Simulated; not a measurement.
# CrClO: magnetic order and moments

This session on CrClO sets out to find which magnetic order is lowest.

Program: an electronic-structure code. Level of theory: DFT PBE, scalar-relativistic, plane waves, PAW for the base; runs at other levels say so in their headings and inputs. These are calculated values, not measurements.

1 further run of the same task is left out (set aside as unsound or not needed).

## 1. Starting point

It takes space group Pmmn (No. 59, orthorhombic). The conventional cell has a = 3.190 Å, b = 3.867 Å, c = 7.952 Å, α = 90.00°, β = 90.00°, γ = 90.00°. Cr (site symmetry mm2) has 4 O at 1.98 to 2.03 Å and 2 Cl at 2.32 Å as nearest neighbours. Cl (site symmetry mm2) is surrounded by 2 Cr at 2.32 Å. O (site symmetry mm2) has 4 Cr at 1.98 to 2.03 Å as nearest neighbours.

As a file:

```
CELL_PARAMETERS angstrom
3.19008 0.00000 0.00000
0.00000 3.86656 0.00000
0.00000 0.00000 7.95246
ATOMIC_POSITIONS crystal
Cr 0.00000 0.00000 0.10604
Cr 0.50000 0.50000 0.89396
Cl 0.00000 0.50000 0.68142
Cl 0.50000 0.00000 0.31858
O 0.50000 0.00000 0.94782
O 0.00000 0.50000 0.05218
```

The structure comes from the Materials Project (structure only); it is used as listed.

## 2. The base input

Contents of input.yaml:

```yaml
crystal:
  lattice:
    - [3.19007562, 0.0, 0.0]
    - [0.0, 3.86656054, 0.0]
    - [0.0, 0.0, 7.95246044]
  atoms:
    - { symbol: Cr, position: [0.0, 0.0, 0.10604032], spin: 2.64 }
    - { symbol: Cr, position: [0.5, 0.5, 0.89395968], spin: 2.64 }
    - { symbol: Cl, position: [0.0, 0.5, 0.68142194] }
    - { symbol: Cl, position: [0.5, 0.0, 0.31857806] }
    - { symbol: O, position: [0.5, 0.0, 0.9478179] }
    - { symbol: O, position: [0.0, 0.5, 0.0521821] }
basis:
  ecutwfc: 420
kpoints:
  mp_grid: { grid: [8, 8, 4] }
hamiltonian:
  xc: pbe
scf:
  occupations: { method: gaussian, width: 0.02 }
output:
  forces: true
  stress: true
  eigenvalues: true
  populations: true
  write_density: true
  write_potential: true
  elf: true
  volumetric_format: npy
magnetization:
  spin_polarized: true
```


## 3. Magnetic start with U = 7 eV: ferromagnetic

Contents of input.yaml:

```yaml
crystal:
  lattice:
    - [3.19007562, 0.0, 0.0]
    - [0.0, 3.86656054, 0.0]
    - [0.0, 0.0, 7.95246044]
  atoms:
    - { symbol: Cr, position: [0.0, 0.0, 0.10604032], spin: 3.0 }
    - { symbol: Cr, position: [0.5, 0.5, 0.89395968], spin: 3.0 }
    - { symbol: Cl, position: [0.0, 0.5, 0.68142194] }
    - { symbol: Cl, position: [0.5, 0.0, 0.31857806] }
    - { symbol: O, position: [0.5, 0.0, 0.9478179] }
    - { symbol: O, position: [0.0, 0.5, 0.0521821] }
basis:
  ecutwfc: 420
kpoints:
  mp_grid: { grid: [8, 8, 4] }
hamiltonian:
  xc: pbe
  hubbard: { sites: [{ species: Cr, l: d, u_eff: 7.0 }] }
scf:
  occupations: { method: gaussian, width: 0.05 }
output:
  forces: true
  stress: true
  eigenvalues: true
  populations: true
magnetization:
  spin_polarized: true
```

The run is started by

```sh
$ dft run input.yaml --threads 1 --pin off --max-ram 2560MiB --backend cpu --events-out ev --progress --plain --runs-dir out
```

Log:

```text
Warning: RAYON_NUM_THREADS=1 ignored (pool sized by the plan → 1); use --threads N
Cr: projections on atomic orbitals take those of the free atom [Ne] 3s2 3p6 3d5 4s1, of charge +0.00 (hamiltonian.pseudopotentials.projection_atoms); the dataset's partial waves leave at most 7.0e-7 of an orbital's norm unspanned inside its sphere
Cl: projections on atomic orbitals take those of the free atom [Ne] 3s2 3p5, of charge +0.00 (hamiltonian.pseudopotentials.projection_atoms); the dataset's partial waves leave at most 2.1e-7 of an orbital's norm unspanned inside its sphere
O: projections on atomic orbitals take those of the free atom [He] 2s2 2p4, of charge +0.00 (hamiltonian.pseudopotentials.projection_atoms); the dataset's partial waves leave at most 1.9e-8 of an orbital's norm unspanned inside its sphere
Engine: dft, aarch64-unknown-linux-gnu
Pseudopotentials: kind: paw
Pseudopotential: Cr, paw, valence charge 14, recommended cutoff 420 eV (normal), Cr.paw
Pseudopotential: Cl, paw, valence charge 7, recommended cutoff 420 eV (normal), Cl.paw
Pseudopotential: O, paw, valence charge 6, recommended cutoff 420 eV (normal), O.paw
Functional definition: PBE
  parameter kappa = 0.804
  parameter beta = 0.06672455060314922
  exchange = pbe_x(kappa = kappa, mu = beta*pi^2/3)
  correlation = pbe_c(beta = beta)
Crystal: 6 atoms, lattice volume = 98.091 Å³
Basis set: ecut = 420 eV, 1949 PW (Γ), exchange–correlation on 48×54×108 points (8 copies of the dense FFT grid, shifted against one another)
Bands: 36, of which v1, the nominal top of the filled ones, is band 27 counted from 1 (26 counted from 0)
Symmetry: 8 space group operations
Space group: Pmmn (ITA 59), of the structure as read, at distance tolerance 4.6e-5 Å
Magnetic group: BNS 59.405 (UNI 503), of the structure as read, at distance tolerance 4.6e-5 Å
k-points: 75 of 256
Non-local potential: Cr, projectors of the file, l = 0: 3, l = 1: 2, l = 2: 3, l = 3: 1
Non-local potential: Cl, projectors of the file, l = 0: 2, l = 1: 2, l = 2: 2
Non-local potential: O, projectors of the file, l = 0: 2, l = 1: 2, l = 2: 1
PAW form: soft (Blöchl's): semilocal exchange-correlation on the pseudo side does not see the compensation charge
PAW one-centre angular grid: Cr, 590 points (default); XC on 64 Gauss nodes
PAW one-centre angular grid: Cl, 110 points (default); XC on 64 Gauss nodes
PAW one-centre angular grid: O, 110 points (default); XC on 64 Gauss nodes
Initial density: superposition of atomic densities (chi_scale 0.1, normalization cell, long waves kept (reshape's long-wave potential 0.72 eV rms))
Starting moments: Σ|m| = 6 μB on 2 of 6 sites
Initial wavefunctions: pseudopotential atomic-orbital guess
Functional: x = pbe(κ = 0.804, μ = 0.2195149727645171), c = pbe(β = 0.06672455060314922)
SCF iter   1: F=—  HF=-10046.838375 eV  |F-HF|=—  |Δ(HF+E_count)|=         —  Δρ=1.03e-1 (↑1.03e-1 ↓3.88e-2)  dr2=4.99e1  dr2_m=2.04e0  M=6.007 μB ∫|m|=9.481 μB  β_m=1.00  ethr=3.10e-3  ⟨swp⟩=6.6  Hψ=22319  notcnv=0
preconditioner: auto → Resta (q_TF=auto, 2.470 Å⁻¹)  ε∞=5.7  [insulator: Δε(μ)=0.056 eV  Ē_g=10.644 eV  σ=0.050 eV  W_gap=0.57  n_scr=22 (ndim 8)  ℏωp=23.1 eV  f_vac=0.118  D(μ)=0.57/eV (n_scr^D=2)  ε∞_Penn≈5.7]
spin=Collinear: Resta preconditioning applied to the charge; magnetization (m = ρ↑ − ρ↓) channel mixes plain (no charge-response kernel on spin).
SCF iter   2: F=—  HF=-10043.359113 eV  |F-HF|=—  |Δ(HF+E_count)|=    3.48e0  Δρ=4.65e-2 (↑4.65e-2 ↓2.30e-2)  dr2=2.05e0  dr2_m=7.89e-1  M=6.000 μB ∫|m|=8.076 μB  β_m=0.30  ethr=3.10e-3  ⟨swp⟩=3.6  Hψ=12706  notcnv=0  defer=256
preconditioner: auto → Kerker (q_TF=auto, 2.470 Å⁻¹)  [metal: Δε(μ)=0.045 eV  Ē_g=11.720 eV  σ=0.050 eV  W_gap=0.44  n_scr=22 (ndim 8)  ℏωp=23.1 eV  f_vac=0.098  D(μ)=0.25/eV (n_scr^D=0)]
spin=Collinear: Kerker preconditioning applied to the charge; magnetization (m = ρ↑ − ρ↓) channel mixes plain (no charge-response kernel on spin).
SCF iter   3: F=—  HF=-10044.583037 eV  |F-HF|=—  |Δ(HF+E_count)|=    1.22e0  Δρ=3.53e-2 (↑3.53e-2 ↓1.69e-2)  dr2=1.24e0  dr2_m=4.40e-1  M=6.000 μB ∫|m|=7.947 μB  β_m=0.30  ethr=3.10e-3  ⟨swp⟩=2.2  Hψ=7938  notcnv=0  defer=263
SCF iter   4: F=—  HF=-10045.359098 eV  |F-HF|=—  |Δ(HF+E_count)|=   7.76e-1  Δρ=1.86e-2 (↑1.86e-2 ↓1.86e-2)  dr2=8.49e-1  dr2_m=1.35e-1  M=6.000 μB ∫|m|=8.147 μB  β_m=1.00  ethr=2.29e-3  ⟨swp⟩=2.6  Hψ=10818  notcnv=0  defer=268
SCF iter   5: F=—  HF=-10045.648732 eV  |F-HF|=—  |Δ(HF+E_count)|=   2.90e-1  Δρ=6.95e-3 (↑6.95e-3 ↓5.76e-3)  dr2=1.10e-1  dr2_m=2.30e-2  M=6.000 μB ∫|m|=7.839 μB  β_m=0.30  ethr=1.57e-3  ⟨swp⟩=2.3  Hψ=8408  notcnv=0  defer=283
SCF iter   6: F=—  HF=-10045.892012 eV  |F-HF|=—  |Δ(HF+E_count)|=   2.43e-1  Δρ=1.31e-2 (↑1.31e-2 ↓3.98e-3)  dr2=1.59e-1  dr2_m=4.86e-2  M=6.000 μB ∫|m|=7.634 μB  β_m=0.30  ethr=2.03e-4  ⟨swp⟩=3.0  Hψ=10228  notcnv=0  defer=286
Mixer restart at iter 6: flushing history
spin-set hold released at iteration 6 (site moments contracting): the magnetisation degrees of freedom join the quasi-Newton model from the next iteration; the mixer history was flushed
SCF iter   7: F=—  HF=-10046.055659 eV  |F-HF|=—  |Δ(HF+E_count)|=   1.64e-1  Δρ=9.80e-3 (↑9.80e-3 ↓3.17e-3)  dr2=8.14e-2  dr2_m=3.25e-2  M=6.000 μB ∫|m|=7.548 μB  β_m=0.65  ethr=2.03e-4  ⟨swp⟩=2.7  Hψ=8876  notcnv=0  defer=286
SCF iter   8: F=—  HF=-10046.321923 eV  |F-HF|=—  |Δ(HF+E_count)|=   2.66e-1  Δρ=6.71e-3 (↑6.71e-3 ↓1.66e-3)  dr2=3.70e-2  dr2_m=1.47e-2  M=6.000 μB ∫|m|=7.163 μB  β_m=0.76  ethr=1.51e-4  ⟨swp⟩=2.7  Hψ=10655  notcnv=0  defer=288
SCF iter   9: F=—  HF=-10046.337869 eV  |F-HF|=—  |Δ(HF+E_count)|=   1.59e-2  Δρ=3.00e-3 (↑1.11e-3 ↓3.00e-3)  dr2=7.17e-3  dr2_m=2.12e-3  M=6.000 μB ∫|m|=7.009 μB  β_m=0.88  ethr=6.85e-5  ⟨swp⟩=2.1  Hψ=10032  notcnv=0  defer=288
SCF iter  10: F=—  HF=-10046.341713 eV  |F-HF|=—  |Δ(HF+E_count)|=   3.84e-3  Δρ=7.20e-4 (↑4.88e-4 ↓7.20e-4)  dr2=2.71e-4  dr2_m=2.80e-4  M=6.000 μB ∫|m|=6.951 μB  β_m=0.94  ethr=1.33e-5  ⟨swp⟩=2.4  Hψ=9599  notcnv=0  defer=288
SCF iter  11: F=—  HF=-10046.342329 eV  |F-HF|=—  |Δ(HF+E_count)|=   6.16e-4  Δρ=2.66e-4 (↑2.66e-4 ↓1.49e-4)  dr2=7.70e-5  dr2_m=2.79e-5  M=6.000 μB ∫|m|=6.915 μB  β_m=0.97  ethr=5.02e-7  ⟨swp⟩=2.0  Hψ=9213  notcnv=0  defer=288
SCF iter  12: F=—  HF=-10046.342382 eV  |F-HF|=—  |Δ(HF+E_count)|=   5.33e-5  Δρ=7.30e-5 (↑7.30e-5 ↓5.78e-5)  dr2=2.73e-5  dr2_m=4.11e-7  M=6.000 μB ∫|m|=6.904 μB  β_m=0.92  ethr=1.43e-7  ⟨swp⟩=2.0  Hψ=8988  notcnv=0  defer=288
SCF iter  13: F=—  HF=-10046.342382 eV  |F-HF|=—  |Δ(HF+E_count)|=   1.34e-7  Δρ=3.11e-5 (↑3.11e-5 ↓1.70e-5)  dr2=6.26e-6  dr2_m=1.31e-7  M=6.000 μB ∫|m|=6.903 μB  β_m=0.96  ethr=5.06e-8  ⟨swp⟩=2.0  Hψ=7414  notcnv=0  defer=288
SCF iter  14: F=—  HF=-10046.342383 eV  |F-HF|=—  |Δ(HF+E_count)|=   9.22e-7  Δρ=2.33e-5 (↑2.33e-5 ↓1.05e-5)  dr2=2.47e-6  dr2_m=6.41e-8  M=6.000 μB ∫|m|=6.903 μB  β_m=0.98  ethr=1.16e-8  ⟨swp⟩=2.1  Hψ=7218  notcnv=0  defer=288
SCF iter  15: F=—  HF=-10046.342383 eV  |F-HF|=—  |Δ(HF+E_count)|=   1.60e-7  Δρ=4.06e-6 (↑4.06e-6 ↓3.47e-6)  dr2=2.09e-7  dr2_m=3.08e-9  M=6.000 μB ∫|m|=6.903 μB  β_m=0.99  ethr=4.57e-9  ⟨swp⟩=2.2  Hψ=7009  notcnv=0  defer=288
SCF iter  16: F=-10046.342383 eV  HF=-10046.342383 eV  |F-HF|=6.12e-8  |Δ(HF+E_count)|=   4.27e-8  Δρ=4.37e-6 (↑4.37e-6 ↓1.75e-6)  dr2=8.46e-8  dr2_m=2.95e-9  M=6.000 μB ∫|m|=6.903 μB  ethr=1.85e-10  ⟨swp⟩=12.0  Hψ=21461  notcnv=0
SCF 1 converged in 16 iterations: F = -10046.342383 eV  dr2 = 8.46e-8
Symmetry: 4 space group operations
k-points: 75 of 256 (time reversal used)
Initial density: read from a saved state, or passed on in memory by an earlier SCF of this step, an earlier step, the calling program or the single point that the run made first
Starting moments: Σ|m| = 6 μB on 2 of 6 sites; this step starts from the density that it was given
Initial wavefunctions: those read from a saved state, or passed on in memory by an earlier step or the calling program
iter 1 solved again at ethr=1.57e-10 eV; its pass at ethr=1.85e-6 eV (dr2=8.46e-8 eV) is discarded
SCF iter   1: F=—  HF=-10046.342383 eV  |F-HF|=—  |Δ(HF+E_count)|=         —  Δρ=4.37e-6 (↑4.37e-6 ↓1.75e-6)  dr2=8.46e-8  dr2_m=2.94e-9  M=6.000 μB ∫|m|=6.903 μB  ethr=1.57e-10  ⟨swp⟩=1.0  Hψ=25120  notcnv=0
preconditioner: auto → Resta (q_TF=auto, 2.470 Å⁻¹)  ε∞=5.1  [insulator: Δε(μ)=2.164 eV  Ē_g=11.443 eV  σ=0.050 eV  W_gap=1.00  n_scr=22 (ndim 8)  ℏωp=23.1 eV  f_vac=0.160  D(μ)=0.00/eV (n_scr^D=0)  ε∞_Penn≈5.1]
spin=Collinear: Resta preconditioning applied to the charge; magnetization (m = ρ↑ − ρ↓) channel mixes plain (no charge-response kernel on spin).
an SCF along what the orbitals of the run's state read of its open shells (or to have them read: on a GPU, or by another smearing), with 4 of the crystal's symmetry operations given up, reached no lower state that the run goes on to. This is no proof of a minimum
SCF converged after 16 iterations
Magnetization: 6.0000 μB (30.0000 up, 24.0000 down)
Absolute magnetization: 6.9024 μB (∫|ρ↑−ρ↓|, with the PAW one-centre terms)
Spin contamination: 0.1454 ħ² per cell (⟨S²⟩ above its minimum at these occupations)
Per-site moments (μB) at R_I (Å): [(2.5753361494595404, 0.8168143815388585), (2.5753361494595395, 0.8168143815388584), (-0.07161184717663541, 0.9586445678129462), (-0.07161184717663521, 0.9586445678129457), (-0.1184958148862732, 0.8168143815388584), (-0.11849581488627324, 0.8168143815388585)]
Free energy (F): -10046.342383 eV
Harris-Foulkes:  -10046.342383 eV  (|F-HF|=6.12e-8)
Internal energy: -10046.342383 eV  (E = F + TS)
E sigma→0 (E₀):  -10046.342383 eV
Fermi energy:    6.610482 eV
--- Per-component energies (eV) ---
  E_band       = -715.670242
  E_kinetic    = 1352.998146
  E_local      = -8267.517363  (includes V_loc(G=0)·N_el)
  E_nonlocal   = 313.168989
  E_hartree    = 3614.135530
  E_xc         = -639.223913
  E_vxc        = -785.914716  (∫ρ·V_xc dr)
  E_hubbard    = 6.881539  (on-site DFT+U / exact-exchange correction)
  E_vhub       = -16.147215  (the Hubbard potential's part of the band-sum identity)
  E_paw        = -4024.846348  (= ΣΔE_a)
  E_vpaw       = -540.505349  (= ΣTr[D̂ρ^β])
  E_aug_tail   = 0.005872  (compensation charges beyond the density's cutoff)
  E_ewald      = -2401.944835
  E_smearing   = -0.000000  (= −TS)
  E_closure    = -0.000000  (closes the sum)
  Σ components = -10046.342383   (vs F -10046.342383, Δ=0.00e0)
--- Forces (eV/Å), atoms counted from 1 ---
  atom   1  Cr    -0.00000000    -0.00000000     0.19622064
  atom   2  Cr     0.00000000     0.00000000    -0.19622064
  atom   3  Cl     0.00000000     0.00000000    -0.56133333
  atom   4  Cl    -0.00000000    -0.00000000     0.56133333
  atom   5  O      0.00000000     0.00000000    -0.16973986
  atom   6  O     -0.00000000    -0.00000000     0.16973986
  max |Σ_I F_I| component: 0.00e0 eV/Å
--- Stress (GPa, compression-positive) ---
        7.924634       0.000000      -0.000000
        0.000000       7.427896       0.000000
       -0.000000       0.000000       6.468640
  P = ⅓ Tr σ = 7.2737 GPa (72.737 kbar)
--- Band table (eV; the first three rows and the last of 150) ---
  k-point 0 ↑: bands = ["-67.4275", "-67.4124", "-38.7594", "-38.7483", "-38.7476", "-38.7100", "-38.6960", "-38.6952", "-12.7991", "-11.2941", "-8.5809", "-8.5256", "-1.4580", "-1.4473", "-0.0865", "0.6624", "0.8700", "1.3099", "1.4315", "2.6263", "2.6803", "2.7870", "3.1231", "3.3295", "3.9469", "4.0723", "4.7033", "4.9102", "5.2872", "5.3253", "7.9877", "8.4953", "8.6312", "8.6384", "11.6519", "13.5221"]
  k-point 1 ↑: bands = ["-67.4276", "-67.4122", "-38.7594", "-38.7483", "-38.7475", "-38.7100", "-38.6960", "-38.6952", "-12.7984", "-11.2943", "-8.6455", "-8.4531", "-1.4922", "-1.4469", "-0.0513", "0.6624", "0.8624", "1.3106", "1.4315", "2.6189", "2.7194", "2.8222", "3.0089", "3.4715", "3.9159", "4.1075", "4.5827", "4.8759", "5.1543", "5.4637", "7.9454", "8.5222", "8.5862", "8.6928", "11.9882", "13.4397"]
  k-point 2 ↑: bands = ["-67.4277", "-67.4120", "-38.7594", "-38.7483", "-38.7474", "-38.7100", "-38.6960", "-38.6952", "-12.7977", "-11.2946", "-8.6783", "-8.4123", "-1.5249", "-1.4466", "-0.0176", "0.6625", "0.8549", "1.3111", "1.4315", "2.6117", "2.7931", "2.8593", "2.8949", "3.6012", "3.8824", "4.1457", "4.4400", "4.8384", "5.0950", "5.5288", "7.9105", "8.5431", "8.5686", "8.7195", "12.6175", "12.9923"]
  k-point 74 ↓: bands = ["-64.1905", "-64.1905", "-35.6944", "-35.6944", "-35.5772", "-35.5772", "-35.4925", "-35.4925", "-11.6706", "-11.6706", "-7.9545", "-7.9545", "0.2209", "0.2209", "2.0070", "2.0070", "2.5862", "2.5862", "2.7464", "2.7464", "3.4376", "3.4376", "4.1825", "4.1825", "10.7124", "10.7124", "11.1890", "11.1890", "11.2700", "11.2700", "11.5239", "11.5239", "11.7793", "11.7793", "14.2593", "14.2593"]
Occupation matrices written to <dir>
--- Löwdin populations: 6 sites ---
  site symbol       q [e]    m [muB]
     0     Cr     12.6870     3.1534
     1     Cr     12.6870     3.1534
     2     Cl      7.3242    -0.0839
     3     Cl      7.3242    -0.0839
     4      O      6.8342    -0.1221
     5      O      6.8342    -0.1221
  spilling = 0.005724 (of n_electrons = 54.000000)
```

Run time: 2.7 min. Hardware: 1 thread of Arm Neoverse N1, shared host; peak memory 1.1 GiB.

Result: -1674.3904 eV/atom at zero smearing, pressure 7.27 GPa, largest force 0.561 eV/Å and a gap of 2.16 eV on the mesh. Site moments in spheres: Cr +2.58 (×2), Cl -0.07 (×2), O -0.12 (×2) μB; cell moment 6.00 μB.

(Continued in part 2 of 2.)
